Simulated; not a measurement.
# Ge: La on a Ge site, part 2 of 3

Aim: put La on a Ge site into a supercell of Ge, relax it, and see where its spin, its levels and any extra charge sit.

DFT PBE, scalar-relativistic, plane waves, PAW. The steps go on from the part before.

### 4 The neutral defect

input.yaml

```yaml
crystal:
  lattice:
    - [0.0, 8.48673, 8.48673]
    - [8.48673, 0.0, 8.48673]
    - [8.48673, 8.48673, 0.0]
  atoms:
    - { symbol: La, position: [-0.0961804639, -0.0458872793, 0.0700081031], spin: 0.2 }
    - { symbol: Ge, position: [-0.0020806574, 0.0099459899, 0.3277517103] }
    - { symbol: Ge, position: [-0.0014383584, 0.0095477952, 0.6652436042] }
    - { symbol: Ge, position: [0.0127335113, 0.3294989528, -0.0039238525] }
    - { symbol: Ge, position: [0.0026177529, 0.3480430561, 0.3249688068] }
    - { symbol: Ge, position: [0.0126190459, 0.3297038347, 0.661448943] }
    - { symbol: Ge, position: [0.0012187142, 0.6904908713, -0.014188272] }
    - { symbol: Ge, position: [0.0011904173, 0.6922754307, 0.3213757844] }
    - { symbol: Ge, position: [0.0050027984, 0.6712925411, 0.6620120008] }
    - { symbol: Ge, position: [0.317266069, 0.0024250982, 0.0031290637] }
    - { symbol: Ge, position: [0.3272920395, 0.0092222204, 0.3316707111] }
    - { symbol: Ge, position: [0.319010535, 0.0022969016, 0.6758471423] }
    - { symbol: Ge, position: [0.3298709704, 0.3371810846, -0.0012719271] }
    - { symbol: Ge, position: [0.329902004, 0.3374819241, 0.3342865161] }
    - { symbol: Ge, position: [0.3390563056, 0.3335506266, 0.6638673405] }
    - { symbol: Ge, position: [0.3614599264, 0.654642853, -0.008248057] }
    - { symbol: Ge, position: [0.3385936633, 0.670997805, 0.3291260047] }
    - { symbol: Ge, position: [0.3388021118, 0.6708264246, 0.6611017932] }
    - { symbol: Ge, position: [0.658112282, 0.0031879736, 0.0018712031] }
    - { symbol: Ge, position: [0.6593703933, 0.003731301, 0.3364203899] }
    - { symbol: Ge, position: [0.664895528, 0.002943348, 0.6669475763] }
    - { symbol: Ge, position: [0.7982517581, 0.258167166, -0.027929456] }
    - { symbol: Ge, position: [0.6713163491, 0.333178837, 0.3288908405] }
    - { symbol: Ge, position: [0.6714409805, 0.3331270196, 0.667472082] }
    - { symbol: Ge, position: [0.6751185397, 0.6650352423, -0.0040548507] }
    - { symbol: Ge, position: [0.6676262032, 0.6644355678, 0.3341644835] }
    - { symbol: Ge, position: [0.6755514891, 0.6653834769, 0.6635693414] }
    - { symbol: Ge, position: [0.0660094519, 0.0796161901, 0.0747752624], spin: 0.2 }
    - { symbol: Ge, position: [0.0760012974, 0.0966236554, 0.4139360141] }
    - { symbol: Ge, position: [0.0682805737, 0.0795233742, 0.7781705493], spin: 0.2 }
    - { symbol: Ge, position: [0.0792992473, 0.4348249604, 0.0731555594] }
    - { symbol: Ge, position: [0.0793057764, 0.4360765875, 0.4118614798] }
    - { symbol: Ge, position: [0.0887533433, 0.4196411457, 0.7456165348] }
    - { symbol: Ge, position: [0.146621619, 0.5998507726, 0.126769799], spin: 0.2 }
    - { symbol: Ge, position: [0.0887584234, 0.763844314, 0.4129381491] }
    - { symbol: Ge, position: [0.0889628971, 0.7634292084, 0.7346791651] }
    - { symbol: Ge, position: [0.4054758672, 0.0858865247, 0.0811359197] }
    - { symbol: Ge, position: [0.4065994286, 0.0861137658, 0.4259330896] }
    - { symbol: Ge, position: [0.4126778481, 0.0823574971, 0.7525004285] }
    - { symbol: Ge, position: [0.4300403627, 0.3990866829, 0.0854217742] }
    - { symbol: Ge, position: [0.4198207106, 0.4205356897, 0.4128663469] }
    - { symbol: Ge, position: [0.4199884993, 0.4203352651, 0.7469746847] }
    - { symbol: Ge, position: [0.4233890956, 0.7547231271, 0.0776192113] }
    - { symbol: Ge, position: [0.4177765045, 0.7583727188, 0.41174625] }
    - { symbol: Ge, position: [0.4238277274, 0.7545970017, 0.7435180497] }
    - { symbol: Ge, position: [0.6065714054, 0.1528142709, 0.1203743821], spin: 0.2 }
    - { symbol: Ge, position: [0.7498034806, 0.0846929603, 0.4169781737] }
    - { symbol: Ge, position: [0.7502393591, 0.084570564, 0.7497638471] }
    - { symbol: Ge, position: [0.7644000669, 0.4116914275, 0.0764822721] }
    - { symbol: Ge, position: [0.7515433794, 0.4149437665, 0.4171159431] }
    - { symbol: Ge, position: [0.7642427798, 0.4120674324, 0.7479138771] }
    - { symbol: Ge, position: [0.7487202836, 0.7526406416, 0.0855272129] }
    - { symbol: Ge, position: [0.7488748092, 0.7534940707, 0.4125245865] }
    - { symbol: Ge, position: [0.7551310632, 0.7548221071, 0.7451721728] }
magnetization:
  spin_polarized: true
basis:
  ecutwfc: 420
  fft_grid_basis: typed
kpoints:
  mp_grid: { grid: [1, 1, 1] }
hamiltonian:
  xc: pbe
  pseudopotentials: { kind: paw }
scf:
  occupations: { method: gaussian, width: 0.05 }
output:
  forces: true
  stress: false
  eigenvalues: true
  bader: true
  write_density: true
  volumetric_format: npy
  populations: true
```

Run with:

```sh
dft run input.yaml --threads 8 --pin off --max-ram 16384MiB --backend cpu --events-out ev --progress --plain --runs-dir out
```

The program printed:

```text
Warning: RAYON_NUM_THREADS=8 ignored (pool sized by the plan → 8); use --threads N
La: projections on atomic orbitals take those of the free atom [Kr 4d10] 4f0 5s2 5p6 5d1 6s2, of charge +0.00 (hamiltonian.pseudopotentials.projection_atoms); the dataset's partial waves leave at most 1.9e-5 of an orbital's norm unspanned inside its sphere
[... 9 set-up lines as earlier in the session ...]
Crystal: 54 atoms, lattice volume = 1222.506 Å³
Basis set: ecut = 420 eV, 23973 PW (Γ), exchange–correlation on 162×162×162 points (8 copies of the dense FFT grid, shifted against one another)
Bands: 453, of which v1, the nominal top of the filled ones, is band 377 counted from 1 (376 counted from 0)
[... 2 set-up lines as earlier in the session ...]
Magnetic group: BNS 1.1 (UNI 1), of the structure as read, at distance tolerance 1.1e-4 Å
k-points: 1
[... 5 set-up lines as earlier in the session ...]
Initial density: superposition of atomic densities (chi_scale 0.1, normalization cell, long waves kept (reshape's long-wave potential 0.16 eV rms))
Starting moments: Σ|m| = 1 μB on 5 of 54 sites
[... 2 set-up lines as earlier in the session ...]
SCF iter   1: F=—  HF=-233890.374067 eV  |F-HF|=—  |Δ(HF+E_count)|=         —  Δρ=1.34e-1 (↑1.32e-1 ↓1.34e-1)  dr2=1.98e3  dr2_m=2.01e-2  M=0.179 μB ∫|m|=0.311 μB  β_m=0.30  ethr=3.10e-3  ⟨swp⟩=5.5  Hψ=3108  notcnv=0  defer=47
Mixer restart at iter 1: flushing history
preconditioner: auto → Resta (q_TF=auto, 2.517 Å⁻¹)  ε∞=2.9  [insulator: Δε(μ)=0.087 eV  Ē_g=21.389 eV  σ=0.050 eV  W_gap=0.64  n_scr=330 (ndim 8)  ℏωp=29.1 eV  f_vac=0.002  D(μ)=39.16/eV (n_scr^D=282)  ε∞_Penn≈2.9]
spin=Collinear: Resta preconditioning applied to the charge; magnetization (m = ρ↑ − ρ↓) channel mixes plain (no charge-response kernel on spin).
SCF iter   2: F=—  HF=-233994.139697 eV  |F-HF|=—  |Δ(HF+E_count)|=    1.04e2  Δρ=5.79e-2 (↑5.79e-2 ↓5.61e-2)  dr2=7.59e2  dr2_m=1.50e-2  M=0.103 μB ∫|m|=0.188 μB  β_m=0.25  ethr=3.10e-3  ⟨swp⟩=5.0  Hψ=1934  notcnv=0  defer=132
[... 1 line left out ...]
spin=Collinear: Kerker preconditioning applied to the charge; magnetization (m = ρ↑ − ρ↓) channel mixes plain (no charge-response kernel on spin).
[... 18 lines left out ...]
SCF iter  21: F=—  HF=-233865.891134 eV  |F-HF|=—  |Δ(HF+E_count)|=   2.21e-8  Δρ=4.79e-7 (↑4.35e-7 ↓4.79e-7)  dr2=1.03e-8  dr2_m=1.33e-9  M=0.003 μB ∫|m|=0.003 μB  β_m=0.84  ethr=6.01e-12  ⟨swp⟩=3.0  Hψ=2420  notcnv=0
SCF iter  22: F=—  HF=-233865.891134 eV  |F-HF|=—  |Δ(HF+E_count)|=   6.26e-9  Δρ=3.62e-7 (↑3.26e-7 ↓3.62e-7)  dr2=3.31e-9  dr2_m=9.63e-10  M=0.002 μB ∫|m|=0.003 μB  β_m=0.87  ethr=1.37e-12  ⟨swp⟩=2.0  Hψ=1668  notcnv=0
SCF iter  23: F=-233865.891134 eV  HF=-233865.891134 eV  |F-HF|=1.54e-9  |Δ(HF+E_count)|=   6.17e-9  Δρ=2.63e-7 (↑2.45e-7 ↓2.63e-7)  dr2=7.89e-10  dr2_m=6.63e-10  M=0.002 μB ∫|m|=0.002 μB  ethr=1.00e-12  ⟨swp⟩=2.0  Hψ=1668  notcnv=0
SCF 1 converged in 23 iterations: F = -233865.891134 eV  dr2 = 7.89e-10
iteration 23: the least curvature of the free energy that was read at this close is 0.113 (0.240 in the run's own bands): not negative
WARN: the starting moments were not kept: the SCF closed with an absolute magnetisation of 2.2e-3 μB, where they sum to 1 μB in size (5 sites). That is at most 0.1 of that sum. Measured as dr2_m measures the in/out step, that magnetisation stands 4.1e-8 eV from none, at or under the dr2_threshold of 1.0e-7 eV: it is no larger than a step whose dr2_m would equal this threshold. The system may hold no moment; this SCF shows only that its start led to no more than that. To try another start: raise the starting moments (crystal.atoms[].spin, magnetization.per_species, magnetization.initial_magnetization, or on a non-collinear deck that types none of these the spinor_matrix: blocks that start its atoms; where the total moment is fixed, keep their sum and leave initial_magnetization as it is; typed ones take the place of any that the run laid by itself, positive ones on a crystal's lanthanoids without a Hubbard term where scf.initial_density.shell_occupations: [] is typed) or, if the notice of its spin-set hold's release reads "site moments contracting" or "site moments show no strong build", lengthen the hold (scf.mixing.spin_hold: { on: { confirm: 4 } }). Each may lead to a state that holds a moment. A second SCF, from the converged charge density, with the starting moments and any scf.initial_density.shell_occupations laid on it anew, would have followed, and was not run: the deck does not ask for one (magnetization.retry_lost_moments is false, the default). To let it run, set magnetization.retry_lost_moments: true and run the deck again, where that key's refused combinations let it; where memory then withholds it, that run's warning says so.
SCF converged after 23 iterations
Magnetization: 0.0019 μB (376.5010 up, 376.4990 down)
Absolute magnetization: 0.0023 μB (∫|ρ↑−ρ↓|, with the PAW one-centre terms)
Spin contamination: 0.0000 ħ² per cell (⟨S²⟩ above its minimum at these occupations)
Per-site moments (μB) at R_I (Å): [(7.766616032265755e-5, 1.2292438376158148), (3.677579782703857e-5, 0.9962471430041822), (3.575461437803507e-5, 0.996415760702547), (1.7373118522589632e-5, 1.0039400197778836), (1.909892405576013e-5, 1.0173067961162765), (1.6029491404212073e-5, 1.0041710024379684), (2.0137702128333e-5, 1.0162374851749543), (2.1298393725731504e-5, 1.0147665121608918), (2.5062723116884617e-5, 1.0067545189467835), (2.206538573721168e-5, 1.0065449876887542), (1.6919800392806027e-5, 1.0135229785810704), (2.0906833052048136e-5, 1.0059969226905316), (8.530503111422946e-6, 1.0101900037433116), (8.345354063174076e-6, 1.0106679096192859), (1.0879860843926721e-5, 1.0118773330524762), (1.7218297267572662e-5, 1.0065406236501906), (1.7469735314132542e-5, 1.007470081301917), (1.6935340434582654e-5, 1.008205951125508), (5.338506314981132e-6, 1.0134202614697674), (6.137043534362459e-6, 1.01210315843477), (4.864160322600904e-6, 1.0035179892088726), (3.1587108000055386e-5, 1.0256211668200526), (2.982417920778374e-6, 1.0047551839120725), (2.8491827211870135e-6, 1.0049836645997199), (2.251592072370697e-5, 1.014062471192103), (9.95498125475495e-6, 1.0053471677169088), (2.4749103788034753e-5, 1.0134254271028444), (3.338458375872091e-5, 1.0189077834597748), (2.114957978990581e-5, 1.0146841022007), (3.24179445579169e-5, 1.0168300916630777), (1.9546040443340285e-5, 1.011308949507927), (1.8675837557692882e-5, 1.0140940338768616), (1.3245160089910849e-5, 1.0118773330524762), (5.7461651008924375e-6, 1.023688389599683), (1.1221597313905387e-5, 0.9962471430041822), (1.1734399630693793e-5, 0.996415760702547), (1.6439330201925027e-5, 1.0096021775774742), (1.5955881496341997e-5, 1.0104920221228257), (3.918475423403549e-5, 1.0131087244384072), (1.7775132836849988e-5, 1.0101900037433116), (1.2331574705324677e-5, 1.012510745229313), (1.2670408223649797e-5, 1.012638950077259), (1.935990941358396e-5, 1.0065406236501906), (1.05601900608669e-5, 1.007470081301917), (2.082396399110285e-5, 1.0059969226905316), (7.623302995628703e-6, 1.0266178387527751), (1.1899788654048967e-5, 1.003629841502438), (1.362631740435411e-5, 1.004410448454447), (1.0329638323661404e-6, 1.0039400197778836), (1.6454180772110856e-7, 1.008538201378258), (3.4358915155082696e-6, 1.0041710024379684), (2.8596401765721082e-6, 1.0053471677169088), (2.455642365325285e-6, 1.0055728263850003), (2.2497946728801154e-5, 1.0035179892088726)]
Free energy (F): -233865.891134 eV
Harris-Foulkes:  -233865.891134 eV  (|F-HF|=1.54e-9)
Internal energy: -233865.862865 eV  (E = F + TS)
E sigma→0 (E₀):  -233865.877000 eV
Entropy (-TS):   -0.028269 eV (-0.524 meV/atom)
Fermi energy:    8.733059 eV
--- Per-component energies (eV) ---
  E_band       = -7736.552466
  E_kinetic    = 6135.364894
  E_local      = -131567.034045  (includes V_loc(G=0)·N_el)
  E_nonlocal   = 22298.936676
  E_hartree    = 57832.904292
  E_xc         = -4149.271121
  E_vxc        = -3579.043987  (∫ρ·V_xc dr)
  E_paw        = -112492.430036  (= ΣΔE_a)
  E_vpaw       = -16690.598998  (= ΣTr[D̂ρ^β])
  E_aug_tail   = 0.017619  (compensation charges beyond the density's cutoff)
  E_ewald      = -71924.351145
  E_smearing   = -0.028269  (= −TS)
  E_closure    = -0.000000  (closes the sum)
  Σ components = -233865.891134   (vs F -233865.891134, Δ=0.00e0)
--- Forces (eV/Å), atoms counted from 1 ---
  atom   1  La     0.00931323    -0.01544086    -0.01059049
  atom   2  Ge     0.00882339    -0.00318460    -0.00044807
  atom   3  Ge    -0.00009242    -0.01566084    -0.01364421
  atom   4  Ge    -0.00220547    -0.01247642    -0.02025488
  atom   5  Ge    -0.00026253    -0.00918474    -0.01327298
  atom   6  Ge     0.01156550    -0.00190081    -0.00518790
  atom   7  Ge     0.01368104    -0.01386159     0.00215595
  atom   8  Ge     0.00413393    -0.01332826    -0.00675317
  atom   9  Ge     0.00505367    -0.01439592    -0.01021561
  atom  10  Ge    -0.01170884    -0.00356840    -0.01394629
  atom  11  Ge    -0.00536577     0.00538870    -0.01013136
  atom  12  Ge    -0.00162629     0.00510397    -0.00733563
  atom  13  Ge    -0.00533075     0.00321288     0.00354429
  atom  14  Ge    -0.00672217     0.00227613     0.00179217
  atom  15  Ge     0.00369864    -0.00653251     0.00623897
  atom  16  Ge    -0.00396535    -0.00201137    -0.00334449
  atom  17  Ge     0.00840134    -0.00630142    -0.01257413
  atom  18  Ge     0.00523025    -0.00724817    -0.01468186
  atom  19  Ge     0.01040409    -0.00597670     0.00556065
  atom  20  Ge    -0.00070803    -0.01659645     0.00757523
  atom  21  Ge    -0.00237666    -0.00481173    -0.00620240
  atom  22  Ge     0.00302993    -0.00553558    -0.00631007
  atom  23  Ge     0.00238127    -0.00438687    -0.00274337
  atom  24  Ge     0.00353260    -0.00484801    -0.00381039
  atom  25  Ge    -0.00739570    -0.00420484    -0.00125930
  atom  26  Ge    -0.00069149     0.00227144    -0.00278956
  atom  27  Ge     0.00434829     0.00479775    -0.00346660
  atom  28  Ge    -0.01095484     0.00578715     0.00667963
  atom  29  Ge     0.00121311     0.01002039     0.00827179
  atom  30  Ge     0.01492671     0.01271485     0.00308916
  atom  31  Ge     0.00637485     0.01389507     0.01542998
  atom  32  Ge    -0.00660787    -0.00287363     0.01239671
  atom  33  Ge    -0.01082830     0.01843367     0.00611573
  atom  34  Ge    -0.00176136     0.00320968    -0.00186198
  atom  35  Ge     0.00090923     0.01204335     0.00881141
  atom  36  Ge    -0.00484367     0.00865861     0.00669483
  atom  37  Ge    -0.00006373    -0.00209970     0.00846857
  atom  38  Ge     0.00482339     0.00925115     0.00907647
  atom  39  Ge     0.00828086    -0.00201041     0.01070821
  atom  40  Ge    -0.00819717     0.01091744     0.01189386
  atom  41  Ge    -0.01597455     0.00549028     0.01364635
  atom  42  Ge    -0.00131820     0.01143572     0.01031334
  atom  43  Ge    -0.00062813     0.01223297    -0.00166814
  atom  44  Ge    -0.00432921     0.00563242     0.00570461
  atom  45  Ge    -0.00931060     0.00943949    -0.00422117
  atom  46  Ge    -0.01971909     0.02505753     0.00369584
  atom  47  Ge    -0.00954970    -0.00249504    -0.00209506
  atom  48  Ge     0.00239458     0.00855697    -0.00359121
  atom  49  Ge     0.01369805    -0.00103641    -0.00688485
  atom  50  Ge     0.00141469    -0.00074353     0.00351720
  atom  51  Ge    -0.00683589    -0.01234366    -0.00537023
  atom  52  Ge     0.00008276    -0.01754210     0.01230465
  atom  53  Ge     0.01205532     0.00488054     0.00380301
  atom  54  Ge    -0.00039355     0.00188948     0.00716431
  max |Σ_I F_I| component: 3.36e-6 eV/Å
--- Band table (eV) ---
[... 2 lines left out ...]
--- Löwdin populations: 54 sites ---
  site symbol       q [e]    m [muB]
     0     La     10.7174     0.0002
     1     Ge     13.9620     0.0001
     2     Ge     13.9627     0.0001
     3     Ge     13.9841     0.0000
     4     Ge     13.9722     0.0000
     5     Ge     13.9844     0.0000
     6     Ge     14.0862     0.0000
     7     Ge     14.0855     0.0000
     8     Ge     13.9657     0.0001
     9     Ge     13.9718     0.0000
    10     Ge     13.9586     0.0000
    11     Ge     13.9726     0.0000
    12     Ge     13.9671     0.0000
    13     Ge     13.9663     0.0000
    14     Ge     13.9582     0.0000
    15     Ge     14.0087     0.0000
    16     Ge     13.9762     0.0000
    17     Ge     13.9758     0.0000
    18     Ge     14.0427     0.0000
    19     Ge     14.0425     0.0000
    20     Ge     13.9899    -0.0000
    21     Ge     14.0079     0.0001
    22     Ge     13.9751     0.0000
    23     Ge     13.9753     0.0000
    24     Ge     13.9641     0.0000
    25     Ge     13.9953     0.0000
    26     Ge     13.9647     0.0001
    27     Ge     14.0797     0.0001
    28     Ge     13.9904     0.0000
    29     Ge     14.0812     0.0001
    30     Ge     13.9517     0.0000
    31     Ge     13.9526     0.0000
    32     Ge     13.9680     0.0000
    33     Ge     13.9674     0.0000
    34     Ge     13.9635     0.0000
    35     Ge     13.9637     0.0000
    36     Ge     13.9773     0.0000
    37     Ge     13.9776     0.0000
    38     Ge     13.9755     0.0001
    39     Ge     13.9969     0.0000
    40     Ge     13.9811     0.0000
    41     Ge     13.9813     0.0000
    42     Ge     13.9859     0.0000
    43     Ge     13.9573     0.0000
    44     Ge     13.9854     0.0000
    45     Ge     13.9769     0.0000
    46     Ge     13.9707     0.0000
    47     Ge     13.9719     0.0000
    48     Ge     13.9846    -0.0000
    49     Ge     13.9697    -0.0000
    50     Ge     13.9856     0.0000
    51     Ge     13.9509     0.0000
    52     Ge     13.9509    -0.0000
    53     Ge     13.9671     0.0001
  spilling = 0.001464 (of n_electrons = 753.000000)
--- Bader charges: 54 sites ---
  site symbol  charge [e]  shift [e]    m [muB]
     0     La      1.3257     0.0000     0.0002
     1     Ge      0.0029     0.0001     0.0001
     2     Ge      0.0009     0.0001     0.0001
     3     Ge     -0.0174     0.0000     0.0000
     4     Ge      0.0028     0.0001     0.0000
     5     Ge     -0.0172     0.0000     0.0000
     6     Ge     -0.2213     0.0001     0.0001
     7     Ge     -0.2205     0.0001     0.0001
     8     Ge      0.0070     0.0000     0.0001
     9     Ge      0.0282     0.0002     0.0000
    10     Ge      0.0141     0.0001     0.0000
    11     Ge      0.0267     0.0001     0.0000
    12     Ge     -0.0008     0.0001     0.0000
    13     Ge      0.0001     0.0001     0.0000
    14     Ge      0.0102     0.0000     0.0000
    15     Ge     -0.0574     0.0002     0.0000
    16     Ge     -0.0103     0.0001     0.0000
    17     Ge     -0.0101     0.0001     0.0000
    18     Ge     -0.2103     0.0002     0.0000
    19     Ge     -0.2082     0.0001     0.0000
    20     Ge     -0.0013     0.0001     0.0000
    21     Ge     -0.1186     0.0001     0.0001
    22     Ge     -0.0052     0.0000     0.0000
    23     Ge     -0.0054     0.0000     0.0000
    24     Ge      0.0204     0.0000     0.0000
    25     Ge     -0.0346     0.0001     0.0000
    26     Ge      0.0201     0.0000     0.0001
    27     Ge     -0.1255     0.0007     0.0001
    28     Ge     -0.0055     0.0001     0.0000
    29     Ge     -0.1280     0.0007     0.0001
    30     Ge      0.0238     0.0001     0.0000
    31     Ge      0.0232     0.0001     0.0000
    32     Ge     -0.0116     0.0001     0.0000
    33     Ge      0.0231     0.0000     0.0000
    34     Ge      0.0107     0.0000     0.0000
    35     Ge      0.0103     0.0000     0.0000
    36     Ge      0.0089     0.0001     0.0000
    37     Ge      0.0077     0.0001     0.0000
    38     Ge     -0.0234     0.0001     0.0001
    39     Ge      0.0123     0.0001     0.0000
    40     Ge     -0.0159     0.0001     0.0000
    41     Ge     -0.0161     0.0001     0.0000
    42     Ge     -0.0182     0.0000     0.0000
    43     Ge      0.0232     0.0001     0.0000
    44     Ge     -0.0180     0.0000     0.0000
    45     Ge     -0.0827     0.0001     0.0000
    46     Ge      0.0093     0.0000     0.0000
    47     Ge      0.0073     0.0000     0.0000
    48     Ge     -0.0230     0.0000     0.0000
    49     Ge      0.0066     0.0000     0.0000
    50     Ge     -0.0230     0.0000     0.0000
    51     Ge      0.0001     0.0000     0.0000
    52     Ge      0.0006     0.0000     0.0000
    53     Ge      0.0031     0.0001     0.0001
  estimated error of the sums over rays = 7.2e-4 e
```

It took 3.4 min on 8 threads of Arm Neoverse V2, shared host; peak memory 3.2 GiB.

Density of the defect cell less that of the perfect one in a lattice plane of the grid's cell (edges 12.00 and 12.00 Å, at 0.002 of the third edge), which holds Ge.

Ten even steps from ' ' (-50.14 e/Å³) to '@' (11.63 e/Å³):
```
####%%%%%%%%%%%%%%##%%%%%%%%%%%%%%##%%%%%%%%%%%%
%%%%%%%%%%%%%%%%%%%%%%%%%%%%%%%%%%%%%%%%%%%%%%%%
%%%%%%%%%%%%%%%%%%%%%%%%%%%%%%%%%%%%%%%%%%%%%%%%
%%%%%%%%%%%%%%%%%%%%%%%%%%%%%%%%%%%%%%%%%%%%%%%%
%%%%%%%%%%%%%%%%%%%%%%%%%%%%%%%%%%%%%%%%%%%%%%%%
%%%%%%%%%%%%%%@@%%%%%%%%%%%%%%%%%%%%%%%%%%%%%%%%
##%%%%%%%%%%%%%%**##%%%%%%%%%%%%##%%%%%%%%%%%%%%
%%%%%%%%%%%%%%%%%%%%%%%%%%%%%%%%%%%%%%%%%%%%%%%%
%%%%%%%%%%%%%%%%%%%%%%%%%%%%%%%%%%%%%%%%%%%%%%%%
%%%%%%%%%%%%%%%%%%%%%%%%%%%%%%%%%%%%%%%%%%%%%%%%
%%%%%%%%%%%%%%%%%%%%%%%%%%%%%%%%%%%%%%%%%%%%%%%%
%%%%%%%%%%%%%%%%%%%%%%%%%%%%%%%%%%%%%%%%%%%%%%%%
##%%%%%%%%%%%%%%##%%%%%%%%%%%%%%%%%%%%%%%%%%%%##
%%%%%%%%%%%%%%%%%%##%%%%%%%%%%%%####%%%%%%%%%%%%
%%%%%%%%%%%%%%%%%%%%%%%%%%%%%%%%%%%%%%%%%%%%%%%%
%%%%%%%%%%%%%%%%%%%%%%%%%%%%%%%%%%%%%%%%%%%%%%%%
%%%%%%%%%%%%%%%%%%%%%%%%%%%%%%%%%%%%%%%%%%%%%%%%
%%%%%%%%%%%%%%%%%%%%%%%%%%%%%%%%%%%%%%%%%%%%%%%%
##%%%%%%%%%%%%%%##%%%%%%%%%%%%%%%%%%%%%%%%%%%%##
  ##%%%%%%%%%%@@**##%%%%%%%%%%%%####%%%%%%%%%%##
```
Columns run along the first of these edges and rows up along the second, over one cell in 24 and 20 even steps from the bottom left corner. Atoms in the plane (fractional): Ge at (1.00, 0.33), Ge at (1.00, 0.67), Ge at (0.32, 0.00), Ge at (0.33, 0.33), Ge at (0.32, 0.68), Ge at (0.66, 0.00), Ge at (0.66, 0.34), Ge at (0.66, 0.67).

(Continued in part 3 of 3.)
